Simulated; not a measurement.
# ClH₃Se₃Si: single points with varied inputs

Aim: run ClH₃Se₃Si under a spread of inputs, and see what each costs and gives.

Method: the settings change from run to run; program: unnamed code, Gaussian basis.

**1. The molecule**

The structure was relaxed beforehand with PBE0-D4 in a triple-zeta def2 set.

SMILES `Cl[Si]([SeH])([SeH])[SeH]`, 8 atoms, charge 0, spin multiplicity 1.

Atoms are counted from 1 here; the program's logs count them from 0.

Bond lengths: Cl1–Si2 2.053 Å, Si2–Se3 2.263 Å, Si2–Se4 2.264 Å, Si2–Se5 2.266 Å, Se3–H6 1.472 Å, Se4–H7 1.471 Å, Se5–H8 1.470 Å. Angles: Cl1–Si2–Se3 112.8°, Cl1–Si2–Se4 110.6°, Cl1–Si2–Se5 103.7°, Se3–Si2–Se4 106.4°, Se3–Si2–Se5 108.2°, Se4–Si2–Se5 115.3°, Si2–Se3–H6 92.9°, Si2–Se4–H7 92.8°, Si2–Se5–H8 91.7°.

Coordinates:

```tsv
atom	x (Å)	y (Å)	z (Å)
Cl1	-1.17473	0.81056	1.88037
Si2	-0.11985	-0.04376	0.33954
Se3	1.97896	-0.64015	0.93880
Se4	0.09610	1.41311	-1.38023
Se5	-1.28588	-1.92916	-0.12873
H6	2.43379	0.75717	1.01666
H7	-1.33771	1.74131	-1.37521
H8	-0.49848	-2.16608	-1.34710
```

**2. rPW86-PBE/cc-pVDZ**

Options: finite nuclei, rVV10 dispersion.

Contents of in.yaml:

```yaml
crystal:
  periodic: [false, false, false]
  atoms:
    - {symbol: Cl, position_ang: [-1.174727, 0.810556, 1.880370]}
    - {symbol: Si, position_ang: [-0.119851, -0.043764, 0.339536]}
    - {symbol: Se, position_ang: [1.978958, -0.640149, 0.938802]}
    - {symbol: Se, position_ang: [0.096104, 1.413112, -1.380232]}
    - {symbol: Se, position_ang: [-1.285883, -1.929157, -0.128733]}
    - {symbol: H, position_ang: [2.433788, 0.757173, 1.016665]}
    - {symbol: H, position_ang: [-1.337706, 1.741314, -1.375211]}
    - {symbol: H, position_ang: [-0.498483, -2.166084, -1.347098]}
basis:
  gaussian: {orbitals: cc-pVDZ, nuclear_model: gaussian}
hamiltonian: {xc: {name: rPW86-PBE}, dispersion: rvv10}
output: {forces: true}
```

Launch:

```bash
$ dft run in.yaml --threads 4 --pin off --events-out ev --progress --plain --max-ram 11315MiB
```

Output (excerpt; [...] marks lines left out):

```text
Functional definition: rPW86-PBE+rVV10
  name "rPW86-PBE+rVV10"
  cite "Murray, Lee & Langreth, J. Chem. Theory Comput. 5, 2754 (2009) doi:10.1021/ct900365q"
  cite "Perdew, Burke & Ernzerhof, Phys. Rev. Lett. 77, 3865 (1996) doi:10.1103/PhysRevLett.77.3865"
  cite "Vydrov & Van Voorhis, J. Chem. Phys. 133, 244103 (2010) doi:10.1063/1.3521275"
  cite "Sabatini, Gorni & de Gironcoli, Phys. Rev. B 87, 041108(R) (2013) doi:10.1103/PhysRevB.87.041108"
  parent "pbe"
[...]
1828 factors; their error is unknown
[...]
mean field -216570.57058671 eV, -7958.8216722563 hartree, gradient 2.8e-5 eV, S^2 0.000000; 0 other end points of the search recorded, 0 dependent functions left out
[...]
reference -216570.57069202 eV, -7958.8216761267 hartree; 68, 68 occupied and 64, 64 virtual orbitals, 1828 factors
Total energy: -216570.57069202 eV, -7958.8216761267 hartree
Atom 0 at    -1.174727     0.810556     1.880370 Å, force    -0.590576     0.458294     0.854788 eV/Å
Atom 1 at    -0.119851    -0.043764     0.339536 Å, force     0.232138    -0.157331    -0.366336 eV/Å
Atom 2 at     1.978958    -0.640149     0.938802 Å, force     0.466842    -0.659286     0.147990 eV/Å
Atom 3 at     0.096104     1.413112    -1.380232 Å, force     0.563943     0.333238    -0.526787 eV/Å
Atom 4 at    -1.285883    -1.929157    -0.128733 Å, force    -0.616800    -0.499120     0.290188 eV/Å
Atom 5 at     2.433788     0.757173     1.016665 Å, force     0.179964     0.486285     0.035378 eV/Å
Atom 6 at    -1.337706     1.741314    -1.375211 Å, force    -0.497157     0.132629    -0.011811 eV/Å
Atom 7 at    -0.498483    -2.166084    -1.347098 Å, force     0.261645    -0.094708    -0.423410 eV/Å
Dipole moment:     0.062309     0.046249    -0.223894 e Å
```

It took 5.5 s on 4 threads of AMD EPYC 7R43, shared host.

Largest force 1.136 eV/Å, dipole 1.14 D.

**3. r2SCANh/aug-cc-pVDZ**

Set apart from the defaults: unrestricted orbitals, density fitting with def2-universal-jkfit, D3(BJ) dispersion, the search for lower states set to off.

Changes to in.yaml since step 2:

```diff
@@ -12,4 +12,5 @@
 basis:
-  gaussian: {orbitals: cc-pVDZ, nuclear_model: gaussian}
-hamiltonian: {xc: {name: rPW86-PBE}, dispersion: rvv10}
-output: {forces: true}
+  gaussian: {orbitals: aug-cc-pVDZ, fitting: {mean_field: def2-universal-jkfit}}
+magnetization: {spin_polarized: true, initial_magnetization: 0}
+hamiltonian: {xc: {name: r2SCANh}, dispersion: d3bj}
+scf: {lower_state_search: off}
```

Same command.

Output (excerpt; [...] marks lines left out):

```text
Warning: the engine holds no damping parameters fitted to this dispersion correction and functional, so the run takes those fitted to r2scanh beside the three-body term, which d3bj leaves out (hamiltonian.dispersion, under Limitations)
Functional definition: r2SCANh
  name "r2SCANh"
  cite "Bursch, Neugebauer, Ehlert & Grimme, J. Chem. Phys. 156, 134105 (2022) doi:10.1063/5.0086040"
  cite "Furness, Kaplan, Ning, Perdew & Sun, J. Phys. Chem. Lett. 11, 8208 (2020) doi:10.1021/acs.jpclett.0c02405"
  cite "Furness, Kaplan, Ning, Perdew & Sun, J. Phys. Chem. Lett. 11, 9248 (2020) doi:10.1021/acs.jpclett.0c03077"
  parent r2scan
[...]
1108 factors; integrals over basis functions are off by at most 3.2e-1 eV
[...]
mean field -216497.23482073 eV, -7956.1266325654 hartree, gradient 3.6e-6 eV, S^2 0.000000; 0 other end points of the search recorded, 0 dependent functions left out
reference -216497.23486292 eV, -7956.1266341158 hartree; 68, 68 occupied and 121, 121 virtual orbitals, 1108 factors
Total energy: -216497.35673065 eV, -7956.1311126725 hartree
Checks for a lower state left out: stability, starts, cluster_reference, orbital_swaps, neighbouring_geometries, increment
```

It took 7.5 s on 4 threads of AMD EPYC 7R43, shared host; peak memory 0.78 GiB.

⟨S²⟩ 0.000.

**4. r2SCAN50/def2-SVP**

This run has density fitting with def2-universal-jkfit, D4 dispersion.

Changes to in.yaml since step 3:

```diff
@@ -12,5 +12,4 @@
 basis:
-  gaussian: {orbitals: aug-cc-pVDZ, fitting: {mean_field: def2-universal-jkfit}}
-magnetization: {spin_polarized: true, initial_magnetization: 0}
-hamiltonian: {xc: {name: r2SCANh}, dispersion: d3bj}
-scf: {lower_state_search: off}
+  gaussian: {orbitals: def2-SVP, fitting: {mean_field: def2-universal-jkfit}}
+hamiltonian: {xc: {name: r2SCAN50}, dispersion: d4}
+output: {forces: true}
```

Launched as before.

Output (excerpt; [...] marks lines left out):

```text
Functional definition: r2SCAN50
  name "r2SCAN50"
  cite "Bursch, Neugebauer, Ehlert & Grimme, J. Chem. Phys. 156, 134105 (2022) doi:10.1063/5.0086040"
  cite "Furness, Kaplan, Ning, Perdew & Sun, J. Phys. Chem. Lett. 11, 8208 (2020) doi:10.1021/acs.jpclett.0c02405"
  cite "Furness, Kaplan, Ning, Perdew & Sun, J. Phys. Chem. Lett. 11, 9248 (2020) doi:10.1021/acs.jpclett.0c03077"
  parent r2scan
[...]
1108 factors; integrals over basis functions are off by at most 3.2e-1 eV
[...]
mean field -216468.09528394 eV, -7955.0557743398 hartree, gradient 8.2e-5 eV, S^2 0.000000; 0 other end points of the search recorded, 0 dependent functions left out
[...]
reference -216468.09528944 eV, -7955.0557745421 hartree; 68, 68 occupied and 79, 79 virtual orbitals, 1108 factors
Total energy: -216468.22549276 eV, -7955.0605594258 hartree
Atom 0 at    -1.174727     0.810556     1.880370 Å, force     0.001217     0.026891     0.005907 eV/Å
Atom 1 at    -0.119851    -0.043764     0.339536 Å, force     0.099649    -0.143034    -0.094464 eV/Å
Atom 2 at     1.978958    -0.640149     0.938802 Å, force    -0.096331     0.344021    -0.034033 eV/Å
Atom 3 at     0.096104     1.413112    -1.380232 Å, force    -0.325717    -0.058888     0.144153 eV/Å
Atom 4 at    -1.285883    -1.929157    -0.128733 Å, force     0.269983     0.140336    -0.225623 eV/Å
Atom 5 at     2.433788     0.757173     1.016665 Å, force    -0.072302    -0.276809    -0.012053 eV/Å
Atom 6 at    -1.337706     1.741314    -1.375211 Å, force     0.283927    -0.049548    -0.010358 eV/Å
Atom 7 at    -0.498483    -2.166084    -1.347098 Å, force    -0.160427     0.017032     0.226471 eV/Å
Dipole moment:     0.051699     0.095101    -0.241418 e Å
```

Run time: 3.9 s. Hardware: 4 threads of AMD EPYC 7R43, shared host.

Largest force 0.379 eV/Å, dipole 1.27 D.

**5. r2SCAN/6-31G***

This run has coordinates scaled by 1.25.

Contents of in.yaml:

```yaml
crystal:
  periodic: [false, false, false]
  atoms:
    - {symbol: Cl, position_ang: [-1.468409, 1.013195, 2.350462]}
    - {symbol: Si, position_ang: [-0.149814, -0.054705, 0.424420]}
    - {symbol: Se, position_ang: [2.473697, -0.800186, 1.173503]}
    - {symbol: Se, position_ang: [0.120130, 1.766390, -1.725290]}
    - {symbol: Se, position_ang: [-1.607354, -2.411446, -0.160917]}
    - {symbol: H, position_ang: [3.042235, 0.946466, 1.270831]}
    - {symbol: H, position_ang: [-1.672133, 2.176643, -1.719014]}
    - {symbol: H, position_ang: [-0.623104, -2.707605, -1.683872]}
basis:
  gaussian: {orbitals: "6-31G*"}
hamiltonian: {xc: {name: r2SCAN}}
output: {forces: true}
```

The command is unchanged.

Output (excerpt; [...] marks lines left out):

```text
Functional definition: r2SCAN
  name "r2SCAN"
  cite "Furness, Kaplan, Ning, Perdew & Sun, J. Phys. Chem. Lett. 11, 8208 (2020) doi:10.1021/acs.jpclett.0c02405"
  cite "Furness, Kaplan, Ning, Perdew & Sun, J. Phys. Chem. Lett. 11, 9248 (2020) doi:10.1021/acs.jpclett.0c03077"
  parent r2scan
[...]
1673 factors; their error is unknown
[...]
mean field -216467.45038829 eV, -7955.0320748619 hartree, gradient 4.2e-5 eV, S^2 0.000000; 3 other end points of the search recorded, 0 dependent functions left out
[...]
reference -216467.45040003 eV, -7955.0320752933 hartree; 68, 68 occupied and 81, 81 virtual orbitals, 1673 factors
Total energy: -216467.45040003 eV, -7955.0320752933 hartree
Atom 0 at    -1.468409     1.013195     2.350462 Å, force     1.506669    -1.216397    -2.214844 eV/Å
Atom 1 at    -0.149814    -0.054705     0.424420 Å, force    -0.210533     0.083972     0.394357 eV/Å
Atom 2 at     2.473697    -0.800186     1.173503 Å, force    -1.189527     3.790898    -0.430594 eV/Å
Atom 3 at     0.120130     1.766390    -1.725290 Å, force    -3.497550    -0.770966     1.828107 eV/Å
Atom 4 at    -1.607354    -2.411446    -0.160917 Å, force     2.979662     1.467965    -2.232697 eV/Å
Atom 5 at     3.042235     0.946466     1.270831 Å, force    -1.114575    -3.174045    -0.196772 eV/Å
Atom 6 at    -1.672133     2.176643    -1.719014 Å, force     3.285608    -0.793267     0.048367 eV/Å
Atom 7 at    -0.623104    -2.707605    -1.683872 Å, force    -1.759753     0.611840     2.804077 eV/Å
Dipole moment:     0.250413    -0.107879    -0.510860 e Å
```

It took 4.8 s on 4 threads of AMD EPYC 7R43, shared host.

Largest force 4.021 eV/Å, dipole 2.78 D.

(Part 1 of 2 ends here.)
